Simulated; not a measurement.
## Molecular dynamics of MgH$_{2}$SO$_{5}$

input.yaml

```yaml
accuracy: low
crystal:
  lattice:
    - [0.108796, 3.88824, 6.905902]
    - [0.108796, -3.88824, 6.905902]
    - [7.02882, 0.0, 0.0]
  atoms:
    - { symbol: Mg, position: [0.2477044, 0.77304687, 0.22081558] }
    - { symbol: Mg, position: [0.00084432, 0.49560193, -0.00075513] }
    - { symbol: H, position: [0.18634951, 0.00435168, 0.51051021] }
    - { symbol: H, position: [0.16394303, 0.11133058, 0.31967626] }
    - { symbol: H, position: [0.34866129, 0.4121266, 0.05340684] }
    - { symbol: H, position: [0.25709841, 0.44331949, 0.25922979] }
    - { symbol: S, position: [0.71773624, 0.53338689, 0.37804444] }
    - { symbol: S, position: [0.77392669, 0.96545983, 0.12281176] }
    - { symbol: O, position: [0.75103147, 0.36620128, 0.49196377] }
    - { symbol: O, position: [0.91240897, 0.47571287, 0.28586159] }
    - { symbol: O, position: [0.79033297, 0.13185085, 0.03187171] }
    - { symbol: O, position: [0.59451586, -0.00364028, 0.21310428] }
    - { symbol: O, position: [0.16817203, 0.17926827, 0.02995539] }
    - { symbol: O, position: [0.04194726, 0.11630286, 0.75741039] }
    - { symbol: O, position: [0.34966873, 0.31435125, 0.48458124] }
    - { symbol: O, position: [0.44491523, 0.40096749, 0.76818831] }
    - { symbol: O, position: [0.24526076, -0.00649969, 0.38938392] }
    - { symbol: O, position: [0.2381697, 0.49909876, 0.12691867] }
    - { symbol: Mg, position: [0.73698938, 0.23693646, 0.75392751] }
    - { symbol: Mg, position: [0.49792257, 0.00914701, 0.50164416] }
    - { symbol: H, position: [0.64161015, 0.57042251, 0.97362057] }
    - { symbol: H, position: [0.68744722, 0.59022475, 0.76939686] }
    - { symbol: H, position: [0.83473225, 0.96002519, 0.52026304] }
    - { symbol: H, position: [0.81630522, 0.9026791, 0.74905714] }
    - { symbol: S, position: [0.21483733, 0.03219074, 0.88082023] }
    - { symbol: S, position: [0.28108635, 0.47398513, 0.62835964] }
    - { symbol: O, position: [0.27945544, 0.83536934, 0.95578098] }
    - { symbol: O, position: [0.39344979, 0.9965628, 0.75764277] }
    - { symbol: O, position: [0.26053505, 0.63987853, 0.50186506] }
    - { symbol: O, position: [0.10300124, 0.51445713, 0.72713125] }
    - { symbol: O, position: [0.65506767, 0.70933075, 0.50921934] }
    - { symbol: O, position: [0.55294392, 0.58497585, 0.23958543] }
    - { symbol: O, position: [0.83225381, 0.82272001, 0.96193252] }
    - { symbol: O, position: [0.94013983, 0.88816301, 0.25873365] }
    - { symbol: O, position: [0.74159856, 0.50386905, 0.87956458] }
    - { symbol: O, position: [0.75915544, 0.99896235, 0.63643702] }
basis:
  ecutwfc: 420.0
kpoints:
  mp_grid: { grid: [1, 1, 1] }
hamiltonian:
  xc: lda
scf:
  occupations: { method: fermi_dirac, width: 0.05 }
  lower_state_search: "off"
md:
  timestep: 0.5
  n_steps: 50
  ensemble: nve
  temperature: 1440.0
  initial_velocities: maxwell_boltzmann
  seed: 54249
```

Command:

```bash
$ dft run input.yaml --threads 1 --pin off --max-ram 3072MiB --backend cpu --events-out ev --progress --plain --runs-dir out
```

It goes on from the last frame of an earlier run, with new velocities.

Output, in part (one step line in 2):

```
md step     0: t =     0.00 fs  T =  1440.0 K  F+E_penalty+E_count = -22323.61748790 eV  E_kin = 6.514704 eV  conserved = -22317.10278396 eV  (9 SCF iters)
md step     2: t =     1.00 fs  T =  1424.6 K  F+E_penalty+E_count = -22323.54496025 eV  E_kin = 6.444984 eV  conserved = -22317.09997632 eV  (8 SCF iters)
md step     4: t =     2.00 fs  T =  1389.5 K  F+E_penalty+E_count = -22323.38609457 eV  E_kin = 6.286456 eV  conserved = -22317.09963894 eV  (8 SCF iters)
md step     6: t =     3.00 fs  T =  1340.0 K  F+E_penalty+E_count = -22323.16194318 eV  E_kin = 6.062095 eV  conserved = -22317.09984821 eV  (4 SCF iters)
md step     8: t =     4.00 fs  T =  1275.5 K  F+E_penalty+E_count = -22322.86673700 eV  E_kin = 5.770555 eV  conserved = -22317.09618200 eV  (4 SCF iters)
md step    10: t =     5.00 fs  T =  1235.5 K  F+E_penalty+E_count = -22322.68377664 eV  E_kin = 5.589443 eV  conserved = -22317.09433407 eV  (8 SCF iters)
md step    12: t =     6.00 fs  T =  1240.5 K  F+E_penalty+E_count = -22322.70939942 eV  E_kin = 5.611983 eV  conserved = -22317.09741636 eV  (4 SCF iters)
md step    14: t =     7.00 fs  T =  1253.4 K  F+E_penalty+E_count = -22322.77304941 eV  E_kin = 5.670677 eV  conserved = -22317.10237205 eV  (4 SCF iters)
md step    16: t =     8.00 fs  T =  1226.3 K  F+E_penalty+E_count = -22322.64799899 eV  E_kin = 5.548031 eV  conserved = -22317.09996758 eV  (4 SCF iters)
md step    18: t =     9.00 fs  T =  1192.4 K  F+E_penalty+E_count = -22322.49134011 eV  E_kin = 5.394474 eV  conserved = -22317.09686568 eV  (4 SCF iters)
md step    20: t =    10.00 fs  T =  1187.6 K  F+E_penalty+E_count = -22322.47383400 eV  E_kin = 5.372986 eV  conserved = -22317.10084826 eV  (8 SCF iters)
md step    22: t =    11.00 fs  T =  1179.6 K  F+E_penalty+E_count = -22322.43641205 eV  E_kin = 5.336827 eV  conserved = -22317.09958456 eV  (5 SCF iters)
md step    24: t =    12.00 fs  T =  1166.4 K  F+E_penalty+E_count = -22322.37759308 eV  E_kin = 5.276897 eV  conserved = -22317.10069573 eV  (5 SCF iters)
md step    26: t =    13.00 fs  T =  1131.0 K  F+E_penalty+E_count = -22322.21765393 eV  E_kin = 5.116569 eV  conserved = -22317.10108525 eV  (4 SCF iters)
md step    28: t =    14.00 fs  T =  1066.5 K  F+E_penalty+E_count = -22321.92199122 eV  E_kin = 4.825128 eV  conserved = -22317.09686303 eV  (4 SCF iters)
md step    30: t =    15.00 fs  T =  1017.4 K  F+E_penalty+E_count = -22321.69717478 eV  E_kin = 4.602913 eV  conserved = -22317.09426205 eV  (8 SCF iters)
md step    32: t =    16.00 fs  T =  1014.5 K  F+E_penalty+E_count = -22321.68561135 eV  E_kin = 4.589533 eV  conserved = -22317.09607878 eV  (4 SCF iters)
md step    34: t =    17.00 fs  T =  1035.9 K  F+E_penalty+E_count = -22321.78661507 eV  E_kin = 4.686420 eV  conserved = -22317.10019524 eV  (4 SCF iters)
md step    36: t =    18.00 fs  T =  1037.5 K  F+E_penalty+E_count = -22321.79368758 eV  E_kin = 4.693586 eV  conserved = -22317.10010198 eV  (4 SCF iters)
md step    38: t =    19.00 fs  T =  1025.9 K  F+E_penalty+E_count = -22321.73807140 eV  E_kin = 4.641348 eV  conserved = -22317.09672316 eV  (4 SCF iters)
md step    40: t =    20.00 fs  T =  1036.2 K  F+E_penalty+E_count = -22321.78767162 eV  E_kin = 4.687823 eV  conserved = -22317.09984820 eV  (8 SCF iters)
md step    42: t =    21.00 fs  T =  1045.2 K  F+E_penalty+E_count = -22321.82791977 eV  E_kin = 4.728507 eV  conserved = -22317.09941323 eV  (4 SCF iters)
md step    44: t =    22.00 fs  T =  1049.6 K  F+E_penalty+E_count = -22321.84695951 eV  E_kin = 4.748285 eV  conserved = -22317.09867461 eV  (5 SCF iters)
md step    46: t =    23.00 fs  T =  1049.6 K  F+E_penalty+E_count = -22321.84933442 eV  E_kin = 4.748533 eV  conserved = -22317.10080173 eV  (4 SCF iters)
md step    48: t =    24.00 fs  T =  1022.5 K  F+E_penalty+E_count = -22321.72458640 eV  E_kin = 4.625680 eV  conserved = -22317.09890661 eV  (4 SCF iters)
md step    50: t =    25.00 fs  T =   986.2 K  F+E_penalty+E_count = -22321.55752407 eV  E_kin = 4.461683 eV  conserved = -22317.09584090 eV  (8 SCF iters)
```

All steps were run. The conserved energy stayed within 0.24 meV per atom of its start (net change 0.19 meV per atom), so the integration is sound. A run of 0.025 ps of so small a system gives no equilibrium averages. Limits of this set-up: coarse k mesh, low accuracy level.

Mean squared displacements from the first frame to the last, about the centre of mass: Mg 0.09 Å², H 0.17 Å², S 0.03 Å², O 0.09 Å².

Last frame:

```xyz
36
Lattice="0.1088 3.8882 6.9059 0.1088 -3.8882 6.9059 7.0288 0.0000 0.0000" Properties=species:S:1:pos:R:3
Mg 1.836 -2.243 6.989
Mg -0.180 -1.858 3.622
H 3.664 0.599 1.274
H 2.435 -0.202 2.172
H 0.142 -0.565 5.756
H 1.630 -0.480 5.026
S 2.786 0.585 8.558
S 0.945 -0.519 12.002
O 3.528 1.549 7.544
O 1.811 1.465 9.264
O 0.105 2.520 6.061
O 1.686 2.571 4.287
O 0.098 -0.261 2.355
O 5.213 -0.005 0.779
O 3.438 0.388 4.722
O 5.643 0.205 5.709
O 2.817 0.744 1.864
O 0.920 -1.184 5.225
Mg 5.430 1.952 6.962
Mg 3.888 1.895 3.667
H 7.090 0.151 8.651
H 5.446 0.400 9.107
H 4.083 -0.227 12.405
H 5.682 -0.489 12.021
S 6.250 0.682 1.692
S 4.439 -0.581 5.177
O 7.104 -2.324 7.714
O 5.608 -2.350 9.567
O 3.811 -1.516 6.146
O 5.030 -1.514 4.241
O 3.604 -0.142 9.486
O 1.933 -0.500 7.835
O 7.005 0.167 11.098
O 1.885 0.376 12.654
O 6.374 0.876 8.934
O 4.766 -0.964 12.157
```

The run took 9.1 min on 1 thread of AMD EPYC 7571 (shared host), peak memory 0.5 GiB.
